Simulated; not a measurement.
# WS2: two normal modes frozen in, part 2 of 2

A grid of calculations on WS2 (P-6m2, No. 187; 6 atoms in the cell), to see where the energy is lowest and how it rises around there.

DFT LDA+D3(BJ), scalar-relativistic, plane waves, PAW. Earlier steps stand in the parts before.

**9. Grid point (0.000 Å, −0.071 Å)**

Input file input.yaml:

```yaml
crystal:
  lattice:
    - [3.098772652, 0.0, 0.0]
    - [0.0, 5.3672316744, 0.0]
    - [0.0, 0.0, 16.942628177]
  atoms:
    - { symbol: W, position: [0.0, 0.3333333333, -0.0041906131] }
    - { symbol: W, position: [0.5, 0.8333333333, 0.0041906131] }
    - { symbol: S, position: [0.5, 0.1572747299, 0.9058222584] }
    - { symbol: S, position: [0.0, 0.6760586035, 0.909321751] }
    - { symbol: S, position: [0.5, 0.1760586035, 0.090678249] }
    - { symbol: S, position: [0.0, 0.6572747299, 0.0941777416] }
basis:
  ecutwfc: 420
kpoints:
  mp_grid: { grid: [10, 6, 2] }
hamiltonian:
  xc: lda
  pseudopotentials: { kind: paw, paw: { folder: soft_1 } }
  dispersion: d3bj
scf:
  occupations: { method: gaussian, width: 0.05 }
output:
  forces: true
  stress: true
  eigenvalues: true
```

On the command line:

```console
$ dft run input.yaml --threads 2 --pin off --max-ram 4096MiB --backend cpu --events-out ev --progress --plain --runs-dir out
```

Output, shortened:

```text
Warning: <dir> the record states the generating functional pbe (its physics header spells it `PBE`), which answers neither for hamiltonian.xc's functional nor for the lda family's — results may be inconsistent (PPs are generated against a specific XC)
[...]
Warning: the engine holds no damping parameters fitted to this dispersion correction and functional, so the run takes those fitted to pbe (hamiltonian.dispersion, under Limitations)
Warning: RAYON_NUM_THREADS=2 ignored (pool sized by the plan → 2); use --threads N
[...]
Pseudopotentials: kind: paw
Pseudopotential: W, paw, valence charge 14, recommended cutoff 420 eV (normal), <dir>
Pseudopotential: S, paw, valence charge 6, recommended cutoff 420 eV (normal), <dir>
Functional definition: SPW92
[...]
Crystal: 6 atoms, lattice volume = 281.787 Å³
Basis set: ecut = 420 eV, 5487 PW (Γ)
Bands: 32, of which v1, the nominal top of the filled ones, is band 26 counted from 1 (25 counted from 0)
Symmetry: 4 space group operations
Space group: Pmn21 (ITA 31), of the structure as read, at distance tolerance 6.6e-5 Å
k-points: 48 of 120 (time reversal used)
[...]
SCF iter   1: F=—  HF=-23747.658436 eV  |F-HF|=—  |Δ(HF+E_count)|=         —  Δρ=2.71e-2  dr2=2.74e0  ethr=3.10e-3  ⟨swp⟩=11.4  Hψ=9940  notcnv=0
[...]
SCF iter   9: F=-23746.682111 eV  HF=-23746.682111 eV  |F-HF|=1.04e-8  |Δ(HF+E_count)|=   4.61e-8  Δρ=2.28e-6  dr2=2.88e-8  ethr=1.92e-10  ⟨swp⟩=14.1  Hψ=8442  notcnv=0
[...]
SCF converged after 9 iterations
Free energy (F): -23746.682111 eV
[...]
E sigma→0 (E₀):  -23746.682111 eV
Fermi energy:    1.381541 eV
[...]
--- Forces (eV/Å), atoms counted from 1 ---
  atom   1  W     -0.00000000    -0.00191029     1.01645678
  atom   2  W      0.00000000    -0.00191029    -1.01645678
  atom   3  S      0.00000000     0.13325274     0.10562905
  atom   4  S     -0.00000000    -0.13134909    -0.03825746
  atom   5  S     -0.00000000    -0.13134909     0.03825746
  atom   6  S      0.00000000     0.13325274    -0.10562905
[...]
--- Stress (GPa, compression-positive) ---
       -0.038275      -0.000000       0.000000
       -0.000000       0.158705      -0.000000
        0.000000      -0.000000      -0.221681
  P = ⅓ Tr σ = -0.0338 GPa (-0.338 kbar)
--- Band table (eV; the first three rows and the last of 48) ---
[...]
```

It took 33 s on 2 threads of Arm Neoverse N1, shared host; peak memory 0.6 GiB.

That is 90 meV from the zero.

**10. Point (−0.075 Å, 0.000 Å)**

Input file input.yaml:

```yaml
crystal:
  lattice:
    - [3.098772652, 0.0, 0.0]
    - [0.0, 5.3672316744, 0.0]
    - [0.0, 0.0, 16.942628177]
  atoms:
    - { symbol: W, position: [-0.0242031309, 0.3333333333, 0.0] }
    - { symbol: W, position: [0.5242031309, 0.8333333333, 0.0] }
    - { symbol: S, position: [0.4772546103, 0.1666666667, 0.9075720047] }
    - { symbol: S, position: [0.0227453897, 0.6666666667, 0.9075720047] }
    - { symbol: S, position: [0.4772546103, 0.1666666667, 0.0924279953] }
    - { symbol: S, position: [0.0227453897, 0.6666666667, 0.0924279953] }
basis:
  ecutwfc: 420
kpoints:
  mp_grid: { grid: [10, 6, 2] }
hamiltonian:
  xc: lda
  pseudopotentials: { kind: paw, paw: { folder: soft_1 } }
  dispersion: d3bj
scf:
  occupations: { method: gaussian, width: 0.05 }
output:
  forces: true
  stress: true
  eigenvalues: true
```

On the command line:

```console
$ dft run input.yaml --threads 2 --pin off --max-ram 4096MiB --backend cpu --events-out ev --progress --plain --runs-dir out
```

Output, shortened:

```text
[...]
SCF converged after 8 iterations
Free energy (F): -23746.682464 eV
[...]
E sigma→0 (E₀):  -23746.682464 eV
Fermi energy:    1.294066 eV
[...]
--- Forces (eV/Å), atoms counted from 1 ---
  atom   1  W      0.91225497     0.01650039    -0.00000000
  atom   2  W     -0.91225497     0.01650039     0.00000000
  atom   3  S      0.14929973    -0.00825461     0.02270985
  atom   4  S     -0.14929973    -0.00825461     0.02270985
  atom   5  S      0.14929973    -0.00825461    -0.02270985
  atom   6  S     -0.14929973    -0.00825461    -0.02270985
[...]
--- Stress (GPa, compression-positive) ---
       -0.064327      -0.000000       0.000000
       -0.000000       0.122255      -0.000000
        0.000000      -0.000000      -0.095925
  P = ⅓ Tr σ = -0.0127 GPa (-0.127 kbar)
--- Band table (eV; the first three rows and the last of 48) ---
[...]
```

Run time: 30 s. Hardware: 2 threads of Arm Neoverse N1, shared host; peak memory 0.6 GiB.

On the map this point reads 90 meV.

**11. Grid point (−0.056 Å, 0.000 Å)**

Input file input.yaml:

```yaml
crystal:
  lattice:
    - [3.098772652, 0.0, 0.0]
    - [0.0, 5.3672316744, 0.0]
    - [0.0, 0.0, 16.942628177]
  atoms:
    - { symbol: W, position: [-0.0181362127, 0.3333333333, 0.0] }
    - { symbol: W, position: [0.5181362127, 0.8333333333, 0.0] }
    - { symbol: S, position: [0.4829561213, 0.1666666667, 0.9075720047] }
    - { symbol: S, position: [0.0170438787, 0.6666666667, 0.9075720047] }
    - { symbol: S, position: [0.4829561213, 0.1666666667, 0.0924279953] }
    - { symbol: S, position: [0.0170438787, 0.6666666667, 0.0924279953] }
basis:
  ecutwfc: 420
kpoints:
  mp_grid: { grid: [10, 6, 2] }
hamiltonian:
  xc: lda
  pseudopotentials: { kind: paw, paw: { folder: soft_1 } }
  dispersion: d3bj
scf:
  occupations: { method: gaussian, width: 0.05 }
output:
  forces: true
  stress: true
  eigenvalues: true
```

On the command line:

```console
$ dft run input.yaml --threads 2 --pin off --max-ram 4096MiB --backend cpu --events-out ev --progress --plain --runs-dir out
```

Output, shortened:

```text
Warning: <dir> the record states the generating functional pbe (its physics header spells it `PBE`), which answers neither for hamiltonian.xc's functional nor for the lda family's — results may be inconsistent (PPs are generated against a specific XC)
[...]
Warning: the engine holds no damping parameters fitted to this dispersion correction and functional, so the run takes those fitted to pbe (hamiltonian.dispersion, under Limitations)
Warning: RAYON_NUM_THREADS=2 ignored (pool sized by the plan → 2); use --threads N
[...]
[... 4 set-up lines as earlier in the session ...]
[...]
Crystal: 6 atoms, lattice volume = 281.787 Å³
Basis set: ecut = 420 eV, 5487 PW (Γ)
Bands: 32, of which v1, the nominal top of the filled ones, is band 26 counted from 1 (25 counted from 0)
[... 2 set-up lines as earlier in the session ...]
k-points: 48 of 120 (time reversal used)
[...]
SCF iter   1: F=—  HF=-23747.696623 eV  |F-HF|=—  |Δ(HF+E_count)|=         —  Δρ=2.70e-2  dr2=2.74e0  ethr=3.10e-3  ⟨swp⟩=11.5  Hψ=9847  notcnv=0
[...]
SCF iter   8: F=-23746.721713 eV  HF=-23746.721713 eV  |F-HF|=1.57e-8  |Δ(HF+E_count)|=   2.40e-7  Δρ=3.77e-6  dr2=5.77e-8  ethr=1.92e-10  ⟨swp⟩=12.2  Hψ=9712  notcnv=0
[...]
SCF converged after 8 iterations
Free energy (F): -23746.721713 eV
[...]
E sigma→0 (E₀):  -23746.721713 eV
Fermi energy:    1.317172 eV
[...]
--- Forces (eV/Å), atoms counted from 1 ---
  atom   1  W      0.68402093     0.00943335    -0.00000000
  atom   2  W     -0.68402093     0.00943335     0.00000000
  atom   3  S      0.11207390    -0.00471934     0.01479236
  atom   4  S     -0.11207390    -0.00471934     0.01479236
  atom   5  S      0.11207390    -0.00471934    -0.01479236
  atom   6  S     -0.11207390    -0.00471934    -0.01479236
[...]
--- Stress (GPa, compression-positive) ---
       -0.046492      -0.000000       0.000000
       -0.000000       0.057627      -0.000000
        0.000000      -0.000000      -0.067721
  P = ⅓ Tr σ = -0.0189 GPa (-0.189 kbar)
--- Band table (eV; the first three rows and the last of 48) ---
[...]
```

It took 30 s on 2 threads of Arm Neoverse N1, shared host; peak memory 0.59 GiB.

On the map this point reads 50 meV.

**12. Point (−0.056 Å, −0.071 Å)**

Input file input.yaml:

```yaml
crystal:
  lattice:
    - [3.098772652, 0.0, 0.0]
    - [0.0, 5.3672316744, 0.0]
    - [0.0, 0.0, 16.942628177]
  atoms:
    - { symbol: W, position: [-0.0181362127, 0.3333333333, -0.0041906131] }
    - { symbol: W, position: [0.5181362127, 0.8333333333, 0.0041906131] }
    - { symbol: S, position: [0.4829561213, 0.1572747299, 0.9058222584] }
    - { symbol: S, position: [0.0170438787, 0.6760586035, 0.909321751] }
    - { symbol: S, position: [0.4829561213, 0.1760586035, 0.090678249] }
    - { symbol: S, position: [0.0170438787, 0.6572747299, 0.0941777416] }
basis:
  ecutwfc: 420
kpoints:
  mp_grid: { grid: [10, 6, 2] }
hamiltonian:
  xc: lda
  pseudopotentials: { kind: paw, paw: { folder: soft_1 } }
  dispersion: d3bj
scf:
  occupations: { method: gaussian, width: 0.05 }
output:
  forces: true
  stress: true
  eigenvalues: true
```

On the command line:

```console
$ dft run input.yaml --threads 2 --pin off --max-ram 4096MiB --backend cpu --events-out ev --progress --plain --runs-dir out
```

Output, shortened:

```text
[...]
SCF converged after 9 iterations
Free energy (F): -23746.631567 eV
[...]
E sigma→0 (E₀):  -23746.631567 eV
Fermi energy:    1.346816 eV
[...]
--- Forces (eV/Å), atoms counted from 1 ---
  atom   1  W      0.68179822     0.00723070     1.01638360
  atom   2  W     -0.68179822     0.00723070    -1.01638360
  atom   3  S      0.11936201     0.13188551     0.11394008
  atom   4  S     -0.11162577    -0.13912493    -0.02713463
  atom   5  S      0.11162577    -0.13912493     0.02713463
  atom   6  S     -0.11936201     0.13188551    -0.11394008
[...]
--- Stress (GPa, compression-positive) ---
       -0.061256      -0.000000      -0.076620
       -0.000000       0.240737       0.000000
       -0.076620       0.000000      -0.256172
  P = ⅓ Tr σ = -0.0256 GPa (-0.256 kbar)
--- Band table (eV; the first three rows and the last of 48) ---
[...]
```

Wall time 33 s (2 threads of Arm Neoverse N1, shared host); peak memory 0.59 GiB.

That is 140 meV from the zero.

**13. Grid point (−0.019 Å, 0.000 Å)**

Input file input.yaml:

```yaml
crystal:
  lattice:
    - [3.098772652, 0.0, 0.0]
    - [0.0, 5.3672316744, 0.0]
    - [0.0, 0.0, 16.942628177]
  atoms:
    - { symbol: W, position: [-0.0060669181, 0.3333333333, 0.0] }
    - { symbol: W, position: [0.5060669181, 0.8333333333, 0.0] }
    - { symbol: S, position: [0.494298489, 0.1666666667, 0.9075720047] }
    - { symbol: S, position: [0.005701511, 0.6666666667, 0.9075720047] }
    - { symbol: S, position: [0.494298489, 0.1666666667, 0.0924279953] }
    - { symbol: S, position: [0.005701511, 0.6666666667, 0.0924279953] }
basis:
  ecutwfc: 420
kpoints:
  mp_grid: { grid: [10, 6, 2] }
hamiltonian:
  xc: lda
  pseudopotentials: { kind: paw, paw: { folder: soft_1 } }
  dispersion: d3bj
scf:
  occupations: { method: gaussian, width: 0.05 }
output:
  forces: true
  stress: true
  eigenvalues: true
```

On the command line:

```console
$ dft run input.yaml --threads 2 --pin off --max-ram 4096MiB --backend cpu --events-out ev --progress --plain --runs-dir out
```

Output, shortened:

```text
[...]
SCF converged after 8 iterations
Free energy (F): -23746.766386 eV
[...]
E sigma→0 (E₀):  -23746.766386 eV
Fermi energy:    1.356296 eV
[...]
--- Forces (eV/Å), atoms counted from 1 ---
  atom   1  W      0.22893567     0.00108713    -0.00000000
  atom   2  W     -0.22893567     0.00108713     0.00000000
  atom   3  S      0.03755395    -0.00054579     0.00580219
  atom   4  S     -0.03755395    -0.00054579     0.00580219
  atom   5  S      0.03755395    -0.00054579    -0.00580219
  atom   6  S     -0.03755395    -0.00054579    -0.00580219
[...]
--- Stress (GPa, compression-positive) ---
       -0.027238      -0.000000       0.000000
       -0.000000      -0.014950      -0.000000
        0.000000      -0.000000      -0.035691
  P = ⅓ Tr σ = -0.0260 GPa (-0.260 kbar)
--- Band table (eV; the first three rows and the last of 48) ---
[...]
```

Wall time 30 s (2 threads of Arm Neoverse N1, shared host); peak memory 0.6 GiB.

That is 6 meV from the zero.

**14. A further run, with the input changed**

input.yaml, as its differences from that of step 13:

```diff
@@ -15,3 +15,3 @@
 kpoints:
-  mp_grid: { grid: [10, 6, 2] }
+  mp_grid: { grid: [1, 1, 1] }
 hamiltonian:
@@ -22,5 +22,6 @@
   occupations: { method: gaussian, width: 0.05 }
+  max_iter: 75
 output:
   forces: true
+  eigenvalues: true
   stress: true
-  eigenvalues: true
```

On the command line:

```console
$ dft run input.yaml --threads 2 --pin off --max-ram 4096MiB --backend cpu --events-out ev --progress --plain --runs-dir out
```

Output, shortened:

```text
Warning: <dir> the record states the generating functional pbe (its physics header spells it `PBE`), which answers neither for hamiltonian.xc's functional nor for the lda family's — results may be inconsistent (PPs are generated against a specific XC)
[...]
Warning: the engine holds no damping parameters fitted to this dispersion correction and functional, so the run takes those fitted to pbe (hamiltonian.dispersion, under Limitations)
Warning: RAYON_NUM_THREADS=2 ignored (pool sized by the plan → 2); use --threads N
[...]
[... 4 set-up lines as earlier in the session ...]
[...]
Crystal: 6 atoms, lattice volume = 281.787 Å³
Basis set: ecut = 420 eV, 5487 PW (Γ)
Bands: 32, of which v1, the nominal top of the filled ones, is band 26 counted from 1 (25 counted from 0)
[... 2 set-up lines as earlier in the session ...]
k-points: 1
[...]
SCF iter   1: F=—  HF=-23741.982141 eV  |F-HF|=—  |Δ(HF+E_count)|=         —  Δρ=3.78e-2  dr2=6.08e0  ethr=3.10e-3  ⟨swp⟩=11.0  Hψ=197  notcnv=0
[...]
SCF iter  10: F=-23740.254687 eV  HF=-23740.254687 eV  |F-HF|=2.18e-9  |Δ(HF+E_count)|=   2.95e-8  Δρ=8.02e-7  dr2=2.58e-9  ethr=1.92e-10  ⟨swp⟩=15.0  Hψ=160  notcnv=0
[...]
SCF converged after 10 iterations
Free energy (F): -23740.254687 eV
[...]
E sigma→0 (E₀):  -23740.254687 eV
Fermi energy:    1.440280 eV
[...]
--- Forces (eV/Å), atoms counted from 1 ---
  atom   1  W      0.41716690     0.42604835    -0.00000000
  atom   2  W     -0.41716690     0.42604835     0.00000000
  atom   3  S      0.00565902    -0.21302400     0.75969086
  atom   4  S     -0.00565902    -0.21302400     0.75969086
  atom   5  S      0.00565902    -0.21302400    -0.75969086
  atom   6  S     -0.00565902    -0.21302400    -0.75969086
[...]
--- Stress (GPa, compression-positive) ---
        7.846414       0.000000      -0.000000
        0.000000      -1.548871      -0.000000
       -0.000000      -0.000000      -2.720929
  P = ⅓ Tr σ = 1.1922 GPa (11.922 kbar)
--- Band table (eV) ---
[...]
```

It took 1.4 s on 2 threads of Arm Neoverse N1, shared host; peak memory 0.32 GiB.

**15. Checking the result**

This run ends as converged, with warnings (dispersion damping borrowed, pseudo functional mismatch). Its log warns: «<dir> the record states the generating functional pbe (its physics header spells it `PBE`) ...»

The suspect setting: kpoints.mp_grid.grid is [1, 1, 1]. The zone is sampled at a single point, which suits only large cells or molecules.

To undo it: set kpoints.mp_grid.grid to [10, 6, 2].

```csv
run,ending,energy change,pressure (GPa),gap (eV),force (eV/Å),cycles,time
step 13,converged,0,0.0,2.05,0.23,8,30 s
altered,converged,+1.09 eV/atom,1.2,3.09,0.79,10,1.4 s
```

Changing the k-point mesh moves the energy by +1.09 eV/atom, and the pressure goes from 0.0 to 1.2 GPa, the gap on the mesh goes from 2.05 to 3.09 eV and the largest force goes from 0.23 to 0.79 eV/Å. Sampling errors of the energy have no fixed sign. A gap read on a mesh depends on which points the mesh holds, and a coarse mesh shifts the density too. Cost: 10 SCF cycles against 8, 1.4 s against 30 s.

**16. The map**

25 points were computed, 56 more follow by symmetry. Energies in meV, from the relaxed high-symmetry cell:

```
amplitude of mode 5 (146 cm⁻¹), largest displacement (Å) ↓, amplitude of mode 4 (134 cm⁻¹), largest displacement (Å) →  −0.075  −0.056  −0.037  −0.019  0.000  0.019  0.037  0.056  0.075
                                                                                                                 0.071     180     140     112      96     90     96    112    140    180
                                                                                                                 0.053     140     101      73      56     51     56     73    101    140
                                                                                                                 0.035     112      73      45      28     23     28     45     73    112
                                                                                                                 0.018      95      56      28      11      6     11     28     56     95
                                                                                                                 0.000      90      50      22       6      0      6     22     50     90
                                                                                                                −0.018      95      56      28      11      6     11     28     56     95
                                                                                                                −0.035     112      73      45      28     23     28     45     73    112
                                                                                                                −0.053     140     101      73      56     51     56     73    101    140
                                                                                                                −0.071     180     140     112      96     90     96    112    140    180
```

On the same grid, pressure (GPa):

```
amplitude of mode 5 (146 cm⁻¹), largest displacement (Å) ↓, amplitude of mode 4 (134 cm⁻¹), largest displacement (Å) →  −0.075  −0.056  −0.037  −0.019   0.000   0.019   0.037   0.056   0.075
                                                                                                                 0.071  −0.019  −0.026  −0.030  −0.033  −0.034  −0.033  −0.030  −0.026  −0.019
                                                                                                                 0.053  −0.016  −0.023  −0.027  −0.030  −0.031  −0.030  −0.027  −0.023  −0.016
                                                                                                                 0.035  −0.014  −0.021  −0.025  −0.028  −0.029  −0.028  −0.025  −0.021  −0.014
                                                                                                                 0.018  −0.013  −0.019  −0.024  −0.026  −0.027  −0.026  −0.024  −0.019  −0.013
                                                                                                                 0.000  −0.013  −0.019  −0.023  −0.026  −0.027  −0.026  −0.023  −0.019  −0.013
                                                                                                                −0.018  −0.013  −0.019  −0.024  −0.026  −0.027  −0.026  −0.024  −0.019  −0.013
                                                                                                                −0.035  −0.014  −0.021  −0.025  −0.028  −0.029  −0.028  −0.025  −0.021  −0.014
                                                                                                                −0.053  −0.016  −0.023  −0.027  −0.030  −0.031  −0.030  −0.027  −0.023  −0.016
                                                                                                                −0.071  −0.019  −0.026  −0.030  −0.033  −0.034  −0.033  −0.030  −0.026  −0.019
```

**17. Outcome**

The summary covers parts 1 to 2.

```
                                                                                                                    quantity                                                                                        value
                                                                                                                lowest point                                                                    (0.000 Å, 0.000 Å), 0 meV
                                                                                                      highest computed point                                               (−0.075 Å, −0.071 Å), 180 meV above the lowest
                                                                                                                       modes                                                                        18 from 0 to 449 cm⁻¹
                                                                                                              pressure (GPa)  −0.034 at (0.000 Å, −0.071 Å) to −0.013 at (−0.075 Å, −0.018 Å); −0.027 at the lowest point
                                                                                                         time for all points                                                             14 min on 2 threads, shared host
step 7, run with occupations.method fermi_dirac, occupations.width 0.01, n_extra_bands 16, ecutwfc left out (against step 6)                                                                                 0.0 meV/atom
                                                                  step 14, run with mp_grid.grid [1, 1, 1] (against step 13)                                                 converged, 10 SCF cycles; not a sound result
```

In words: No mode of this cell is imaginary beyond 10 cm⁻¹; other wave vectors were not probed. The lowest computed point is at (0.000 Å, 0.000 Å), which is the relaxed high-symmetry cell itself. No other kind of well shows on this grid. The highest computed point, (−0.075 Å, −0.071 Å), lies 180 meV above the lowest. Round the minimum the two coordinates are nearly uncoupled. Spin-orbit coupling is left out, which matters for the bands of W.
